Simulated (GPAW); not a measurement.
CaB2:

```
Ca B
1.0
     3.22643    0.00000    0.00000
    -1.61322    2.79417    0.00000
     0.00000    0.00000    4.06739
Ca B
1 2
Cartesian
  0.0000 0.0000 0.0000
  1.6132 0.9314 2.0337
  0.0000 1.8628 2.0337
```

The cell comes from a database or a generator and needn't be the stable form of this composition.

- Program: GPAW 26.7.0
- Task: relaxation of cell and atoms
- Functional: LDA
- Potentials or basis: the program's PAW data sets (release 1.2.1) made for this functional
- Cutoff: 800 eV
- Basis: pw
- k mesh: 9 × 9 × 7
- Occupations: fermi-dirac, width 0.05 eV
- Spin: no spin polarisation

At the start: pressure -6.6 GPa; volume 12.22 Å³/atom.

Question: Where does the relaxation end?

Answer: Over 4 steps the energy falls by 12.9 meV/atom and the volume is 11.59 Å³/atom (-5.2 %); space group P6/mmm (No. 191, to 0.05 Å).

The path:
| step | energy change (eV) | largest force (eV/Å) | pressure (GPa) | volume (Å³) |
| --- | --- | --- | --- | --- |
| 1 | 0.0000 | 0.0000 | -6.57 | 36.67 |
| 2 | -0.0098 | 0.0000 | -5.77 | 36.41 |
| 3 | -0.0385 | 0.0000 | 0.29 | 34.68 |
| 4 | -0.0386 | 0.0000 | -0.01 | 34.76 |

Final structure:
```
CELL_PARAMETERS angstrom
3.16700 0.00000 0.00000
-1.58350 2.74270 0.00000
0.00000 0.00000 4.00156
ATOMIC_POSITIONS crystal
Ca 0.00000 0.00000 0.00000
B 0.66667 0.33333 0.50000
B 0.33333 0.66667 0.50000
```

Caveat: the real-space grid changes only in steps as the cell moves.

Run time: the LDA cell relaxation behind this (3 atoms in its input) took 73 s (wall time) on one thread of Arm Neoverse V2. The host was shared with other jobs, which can slow a run.
